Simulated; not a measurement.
# KHg2: a trial structure relaxed

Aim: relax KHg2 from this start, structure reported for this formula (Imma, No. 74), and see where it ends.

Method: DFT PBE, scalar-relativistic, plane waves, PAW.

## Step 1: Starting point

It takes space group Imma (No. 74, orthorhombic). The conventional cell has a = 5.160 Å, b = 8.100 Å, c = 8.770 Å, α = 90.00°, β = 90.00°, γ = 90.00°. Around K (site symmetry mm2) lie 12 Hg at 3.52 to 3.74 Å. Hg (site symmetry m) has 4 Hg at 3.00 to 3.08 Å as nearest neighbours.

Coordinates:

```xyz
6
Lattice="-2.5800 4.0500 4.3850 2.5800 -4.0500 4.3850 2.5800 4.0500 -4.3850" Properties=species:S:1:pos:R:3 pbc="T T T"
K     2.5800    2.0250    0.4122
K     0.0000    2.0250    3.9728
Hg    2.5800    3.5640   -2.9555
Hg    0.0000    4.5360    1.4295
Hg    2.5800   -0.4860    2.9555
Hg    0.0000    0.4860    7.3405
```

## Step 2: Probe: one point at the start

Contents of input.yaml:

```yaml
crystal:
  lattice:
    - [-2.58, 4.05, 4.385]
    - [2.58, -4.05, 4.385]
    - [2.58, 4.05, -4.385]
  atoms:
    - { symbol: K, position: [0.297, 0.547, 0.75] }
    - { symbol: K, position: [0.703, 0.453, 0.25] }
    - { symbol: Hg, position: [0.103, 0.163, 0.94] }
    - { symbol: Hg, position: [0.723, 0.163, 0.56] }
    - { symbol: Hg, position: [0.277, 0.837, 0.44] }
    - { symbol: Hg, position: [0.897, 0.837, 0.06] }
basis:
  ecutwfc: 420
kpoints:
  mp_grid: { grid: [4, 4, 4] }
hamiltonian:
  xc: pbe
scf:
  occupations: { method: gaussian, width: 0.1 }
  lower_state_search: "off"
output:
  forces: true
  stress: true
  eigenvalues: true
```

Command:

```
dft run input.yaml --threads 1 --pin off --max-ram 2560MiB --backend cpu --events-out ev --progress --plain --runs-dir out
```

Log, shortened:

```text
Warning: RAYON_NUM_THREADS=1 ignored (pool sized by the plan → 1); use --threads N
[...]
Pseudopotentials: kind: paw
Pseudopotential: K, paw, valence charge 9, recommended cutoff 420 eV (normal), K.paw
Pseudopotential: Hg, paw, valence charge 20, recommended cutoff 420 eV (normal), Hg.paw
Functional definition: PBE
[...]
Crystal: 6 atoms, lattice volume = 183.275 Å³
Basis set: ecut = 420 eV, 3571 PW (Γ), exchange–correlation on 90×90×90 points (8 copies of the dense FFT grid, shifted against one another)
Bands: 59, of which v1, the nominal top of the filled ones, is band 49 counted from 1 (48 counted from 0)
Symmetry: 8 space group operations
Space group: Imma (ITA 74), of the structure as read, at distance tolerance 5.7e-5 Å
[...]
SCF converged after 6 iterations
Free energy (F): -58331.025912 eV
[...]
E sigma→0 (E₀):  -58331.021036 eV
Entropy (-TS):   -0.009751 eV (-1.625 meV/atom)
Fermi energy:    9.598449 eV
[...]
--- Forces (eV/Å), atoms counted from 1 ---
  atom   1  K      0.00000000     0.00000000     0.10657477
  atom   2  K      0.00000000     0.00000000    -0.10657477
  atom   3  Hg     0.00000000     0.11509593    -0.04031905
  atom   4  Hg     0.00000000    -0.11509593    -0.04031905
  atom   5  Hg     0.00000000     0.11509593     0.04031905
  atom   6  Hg     0.00000000    -0.11509593     0.04031905
[...]
--- Stress (GPa, compression-positive) ---
        2.211200       0.000000       0.000000
        0.000000       1.821361       0.000000
        0.000000       0.000000       2.416319
  P = ⅓ Tr σ = 2.1496 GPa (21.496 kbar)
--- Band table (eV; the first three rows and the last of 18) ---
[...]
```

It took 12 s on 1 thread of Intel Xeon Platinum 8259CL at 2.50GHz (Skylake/Cascade Lake), shared host; peak memory 0.54 GiB.

The probe gives pressure 2.1 GPa, largest force 0.12 eV/Å, gap on this mesh none (metal). By this gap the next run takes a mesh of 10×10×10.

[end of part 1 of 3]
